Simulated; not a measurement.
# In: response to strain, part 2 of 2

Aim: deform In (equal xy, yz and zx engineering shear strains of +3 %) and compute stress, forces and field gradients with LAPW, PAW and all-electron datasets made for the crystal.

DFT PBEsol; a Materials Project cell. «Crystal datasets» are all-electron PAW datasets made for this crystal. Earlier steps stand in the parts before.

**5. Datasets made for this crystal**

File input.yaml:

```yaml
crystal:
  lattice:
    - [1.8072082443, 1.1121217665, 8.2469672812]
    - [-1.5320653889, 1.062032662, 8.1968781767]
    - [0.0941929908, -1.8048185823, 8.178544292]
  atoms:
    - { symbol: In, position: [0.0, 0.0, 0.0] }
    - { symbol: In, position: [0.77801224, 0.77801224, 0.77801224] }
    - { symbol: In, position: [0.22198776, 0.22198776, 0.22198776] }
kpoints:
  mp_grid: { grid: [14, 14, 14] }
scf:
  occupations: { method: fermi_dirac, width: 0.05 }
hamiltonian:
  xc: pbesol
  pseudopotentials: { kind: all_electron, datasets: crystal }
output:
  forces: true
  stress: true
  eigenvalues: true
  efg: { contact_densities: true }
```

Run with:

```console
$ dft run input.yaml --threads 1 --pin off --max-ram 6144MiB --backend cpu --events-out ev --progress --plain --runs-dir out
```

What it wrote:

```text
basis.fft_grid_basis auto: the FFT boxes are laid along the combinations [[1, -1, 0], [0, 1, -1], [0, 0, 1]] of the cell's own vectors, 3.340, 3.296 and 8.376 Å long. The dense box has 18×18×45 points. Along the cell's own vectors, as sized, it would have 45×45×45, 6.25 times as many. basis.fft_grid_basis: typed keeps the cell's own vectors: state it where this run's energies or levels are differenced outside the engine with another run's, or held beside a run that keeps those vectors.
hamiltonian.pseudopotentials.datasets: crystal makes datasets for this crystal and solves the spheres of its atoms anew in each pass: cutoff 240.0 eV, the density's 960.0 eV; for an error of 0.50 meV an atom under PBE, 1.5 meV for the cell; an energy difference from a run of another recipe may be off by several times the error for the cell, under r2SCAN by more, where some 0.1 meV an atom stays at smaller errors; In in spheres of 1.376 Å, 13 of its electrons in bands
band count auto-derived: 26 (N_el = 39.0; filled up to band 20; 24 by the electrons, moments and atoms)
In: output.efg is read without spin–orbit coupling, which moves field gradients at and beside such atoms by some per cent and up to a factor of two; PAW files take it under magnetization.noncollinear and magnetization.spin_orbit
Engine: dft
Pseudopotentials: kind: all_electron
Pseudopotential: In, paw, valence charge 13, recommended cutoff 240 eV (normal), Koelling and Harmon's equation, gaussian nucleus
Functional definition: PBEsol
  exchange = pbesol_x
  correlation = pbesol_c
Crystal: 3 atoms, lattice volume = 79.205 Å³
Basis set: ecut = 240 eV, 673 PW (Γ), FFT grids on a1−a2, a2−a3, a3, exchange–correlation on 36×36×90 points (8 copies of the dense FFT grid, shifted against one another)
Bands: 26, of which v1, the nominal top of the filled ones, is band 20 counted from 1 (19 counted from 0)
Symmetry: 2 space group operations
Space group: P-1 (ITA 2), of the structure as read, at distance tolerance 4.3e-5 Å
k-points: 1376 of 2744
Non-local potential: In, projectors of the file, l = 0: 1, l = 1: 1, l = 2: 2
PAW form: soft (Blöchl's): semilocal exchange-correlation on the pseudo side does not see the compensation charge
PAW one-centre angular grid: In, 590 points (default); XC on its mesh's 1869 points in the sphere
Initial density: superposition of atomic densities (neutral atoms: chi_scale 0, normalization atom)
Initial wavefunctions: pseudopotential atomic-orbital guess
Functional: x = pbesol(κ = 0.804, μ = 0.12345679012345678), c = pbesol(β = 0.046)
iter 1 solved again at ethr=7.85e-4 eV; its pass at ethr=1.00e-1 eV (dr2=3.06e-1 eV) is discarded
SCF iter   1: F=—  HF=-479920.779338 eV  |F-HF|=—  |Δ(HF+E_count)|=         —  Δρ=1.56e-2  dr2=2.83e-1  ethr=7.85e-4  ⟨swp⟩=3.3  Hψ=181698  notcnv=0
preconditioner: auto → Kerker (q_TF=auto, 2.424 Å⁻¹)  [metal: Δε(μ)=0.001 eV  Ē_g=15.589 eV  σ=0.050 eV  W_gap=0.01  n_scr=20 (ndim 8)  ℏωp=26.1 eV  f_vac=0.000  D(μ)=1.47/eV (n_scr^D=4)]
SCF iter   2: F=—  HF=-479920.703804 eV  |F-HF|=—  |Δ(HF+E_count)|=   7.55e-2  Δρ=1.01e-2  dr2=1.20e-1  ethr=7.26e-4  ⟨swp⟩=2.0  Hψ=71558  notcnv=0  defer=6
iter 3 solved again at ethr=2.17e-5 eV; its pass at ethr=3.08e-4 eV (dr2=8.47e-3 eV) is discarded
SCF iter   3: F=—  HF=-479920.655287 eV  |F-HF|=—  |Δ(HF+E_count)|=   4.85e-2  Δρ=2.68e-3  dr2=8.46e-3  ethr=2.17e-5  ⟨swp⟩=2.0  Hψ=134890  notcnv=0  defer=15
SCF iter   4: F=—  HF=-479920.654020 eV  |F-HF|=—  |Δ(HF+E_count)|=   1.27e-3  Δρ=1.23e-3  dr2=1.14e-3  ethr=2.17e-5  ⟨swp⟩=3.0  Hψ=83843  notcnv=0  defer=13
SCF iter   5: F=—  HF=-479920.655160 eV  |F-HF|=—  |Δ(HF+E_count)|=   1.14e-3  Δρ=3.22e-4  dr2=8.56e-5  ethr=2.91e-6  ⟨swp⟩=3.0  Hψ=98631  notcnv=0  defer=8
SCF iter   6: F=—  HF=-479920.655134 eV  |F-HF|=—  |Δ(HF+E_count)|=   2.60e-5  Δρ=1.05e-4  dr2=6.72e-6  ethr=2.20e-7  ⟨swp⟩=3.0  Hψ=83835  notcnv=0  defer=3
SCF iter   7: F=—  HF=-479920.655132 eV  |F-HF|=—  |Δ(HF+E_count)|=   1.24e-6  Δρ=2.39e-5  dr2=5.31e-7  ethr=1.72e-8  ⟨swp⟩=3.0  Hψ=83810  notcnv=0  defer=3
SCF iter   8: F=-479920.655133 eV  HF=-479920.655133 eV  |F-HF|=1.86e-9  |Δ(HF+E_count)|=   3.37e-7  Δρ=5.69e-6  dr2=3.38e-8  ethr=1.36e-9  ⟨swp⟩=3.0  Hψ=69759  notcnv=0
SCF 1 converged in 8 iterations: F = -479920.655132 eV  dr2 = 3.38e-8
  Residual-converged pass: ⟨swp⟩=3.0  Hψ=74115  notcnv=0  max |occ|·‖R‖ = 6.4e-6 eV (tolerance 6.5e-6 eV)  dr2=3.33e-8  dr2_onsite=7.28e-10  max |Δocc| = 6.5e-10
SCF converged after 8 iterations
Free energy (F): -479920.655132 eV
Harris-Foulkes:  -479920.655132 eV  (|F-HF|=1.86e-9)
Internal energy: -479920.643060 eV  (E = F + TS)
E sigma→0 (E₀):  -479920.649096 eV
Entropy (-TS):   -0.012072 eV (-4.024 meV/atom)
Past the cutoff: the bands carry plane waves up to 1.75 times it, of which those up to 1.5 times it add -0.000488 eV an atom, each by itself; the spheres take 0.000915 eV an atom off the energy for waves past 1.75 times it
By the cutoff:   a pressure is off by up to 0.011 GPa (1.2 times the spheres' own share and the shells' term, over an atom's volume, and 0.004 GPa: a bound that held against runs at twice the plane waves)
Past the cutoffs: a stress includes 0.0030 GPa for waves and charges beyond them, in addition to the slope of what the spheres take
In the spheres:  the bands' charges fall short by 5.0e-6 e at most (sound up to 1e-3)
Fermi energy:    13.225559 eV
--- Per-component energies (eV) ---
  The terms above E_closure are by the made datasets' own strengths, without shells solved beside the bands.
--- Forces (eV/Å), atoms counted from 1 ---
  atom   1  In     0.00000000     0.00000000     0.00000000
  atom   2  In    -0.01242085    -0.00572755    -0.00840982
  atom   3  In     0.01242085     0.00572755     0.00840982
  max |Σ_I F_I| component: 0.00e0 eV/Å
--- Stress (GPa, compression-positive) ---
       -1.456719      -0.047141      -0.087961
       -0.047141      -1.063935      -0.025422
       -0.087961      -0.025422      -0.947075
  P = ⅓ Tr σ = -1.1559 GPa (-11.559 kbar)
--- PAW observables at the nuclei: V_zz in 10²¹ V/m², potentials from the cell's mean, atoms counted from 1 ---
  atom   1  In V_zz =    +1.417775   η = 0.4087   by run symmetry: allowed
            electrostatic potential = -7938.063664 V   contact ρ = 1131358.636724 e/Å³
  atom   2  In V_zz =    +1.152694   η = 0.2847   by run symmetry: allowed
            electrostatic potential = -7938.068772 V   contact ρ = 1131357.156165 e/Å³
  atom   3  In V_zz =    +1.152694   η = 0.2847   by run symmetry: allowed
            electrostatic potential = -7938.068772 V   contact ρ = 1131357.156165 e/Å³
--- Band table (eV; the first three rows and the last of 1376) ---
  k-point 0: bands = ["-1.3799", "-1.3686", "-1.3503", "-1.3239", "-1.3201", "-1.3089", "-1.2966", "-1.2711", "-1.2621", "-1.1952", "-1.1820", "-1.0714", "-1.0665", "-1.0515", "-1.0284", "3.7148", "6.1644", "6.1888", "13.7075", "13.7261", "21.5859", "21.8662", "22.1451", "22.2553"]
  k-point 1: bands = ["-1.3722", "-1.3665", "-1.3491", "-1.3234", "-1.3095", "-1.2969", "-1.2902", "-1.2638", "-1.2573", "-1.2019", "-1.1859", "-1.0825", "-1.0662", "-1.0500", "-1.0364", "3.8156", "6.1299", "6.4283", "13.5210", "14.1021", "20.6228", "20.8999", "21.2026", "21.8165"]
  k-point 2: bands = ["-1.3892", "-1.3581", "-1.3288", "-1.3220", "-1.2976", "-1.2687", "-1.2597", "-1.2395", "-1.2367", "-1.2159", "-1.1904", "-1.1033", "-1.0724", "-1.0559", "-1.0434", "4.1202", "6.2893", "6.8829", "13.5177", "14.6636", "18.4618", "19.0422", "20.2234", "20.9755"]
  k-point 1375: bands = ["-1.3948", "-1.3577", "-1.3437", "-1.3271", "-1.3238", "-1.3017", "-1.2969", "-1.2753", "-1.2657", "-1.1676", "-1.1410", "-1.1335", "-1.1192", "-1.0230", "-1.0036", "4.3111", "4.3313", "8.8553", "9.8528", "19.0001", "19.0455", "21.3394", "21.6978", "22.4879"]
```

Run time: 5.5 min. Hardware: 1 thread of Arm Neoverse V1, shared host; peak memory 4 GiB.

This run gives: pressure -1.16 GPa; no gap; largest force 0.016 eV/Å; Vzz In1 1.42 (η = 0.41), In2 1.15 (η = 0.28) (10²¹ V/m²).

**6. Side by side**

Stress (GPa, compression positive):

| method | xx | yy | zz | yz | xz | xy |
| --- | --- | --- | --- | --- | --- | --- |
| LAPW | -1.46 | -1.06 | -0.95 | -0.03 | -0.09 | -0.05 |
| PAW | -1.46 | -1.07 | -0.95 | -0.03 | -0.09 | -0.05 |
| crystal datasets | -1.46 | -1.06 | -0.95 | -0.03 | -0.09 | -0.05 |

Forces (eV/Å):

| atom | LAPW x | LAPW y | LAPW z | PAW x | PAW y | PAW z | crystal datasets x | crystal datasets y | crystal datasets z |
| --- | --- | --- | --- | --- | --- | --- | --- | --- | --- |
| In1 | 0.000 | 0.000 | 0.000 | 0.000 | 0.000 | 0.000 | 0.000 | 0.000 | 0.000 |
| In2 | -0.012 | -0.006 | -0.008 | -0.012 | -0.006 | -0.008 | -0.012 | -0.006 | -0.008 |
| In3 | 0.012 | 0.006 | 0.008 | 0.012 | 0.006 | 0.008 | 0.012 | 0.006 | 0.008 |

| method | pressure (GPa) | largest force (eV/Å) | Vzz In1 (10²¹ V/m²) | Vzz In2 (10²¹ V/m²) | SCF cycles, by the record's count |
| --- | --- | --- | --- | --- | --- |
| LAPW | -1.16 | 0.016 | – | – | 9 |
| PAW | -1.16 | 0.016 | 1.41 | 1.14 | 7 |
| crystal datasets | -1.16 | 0.016 | 1.42 | 1.15 | 8 |

**7. What came out**

This closing draws on all 2 parts.

```
                                 quantity                                              value
                                 pressure  LAPW -1.16, PAW -1.16, crystal datasets -1.16 GPa
largest shear or deviatoric stress (LAPW)                                           0.30 GPa
```

The largest part of the stress beyond the pressure is 0.30 GPa in size, in the xx component; the atoms are carried along and not relaxed. No run of the undeformed cell stands beside it, so pressure and stress hold what the given cell had before the change, as far as its symmetry allows. PAW: stress within 0.01 GPa of LAPW. Crystal datasets: stress within 0.01 GPa of LAPW.
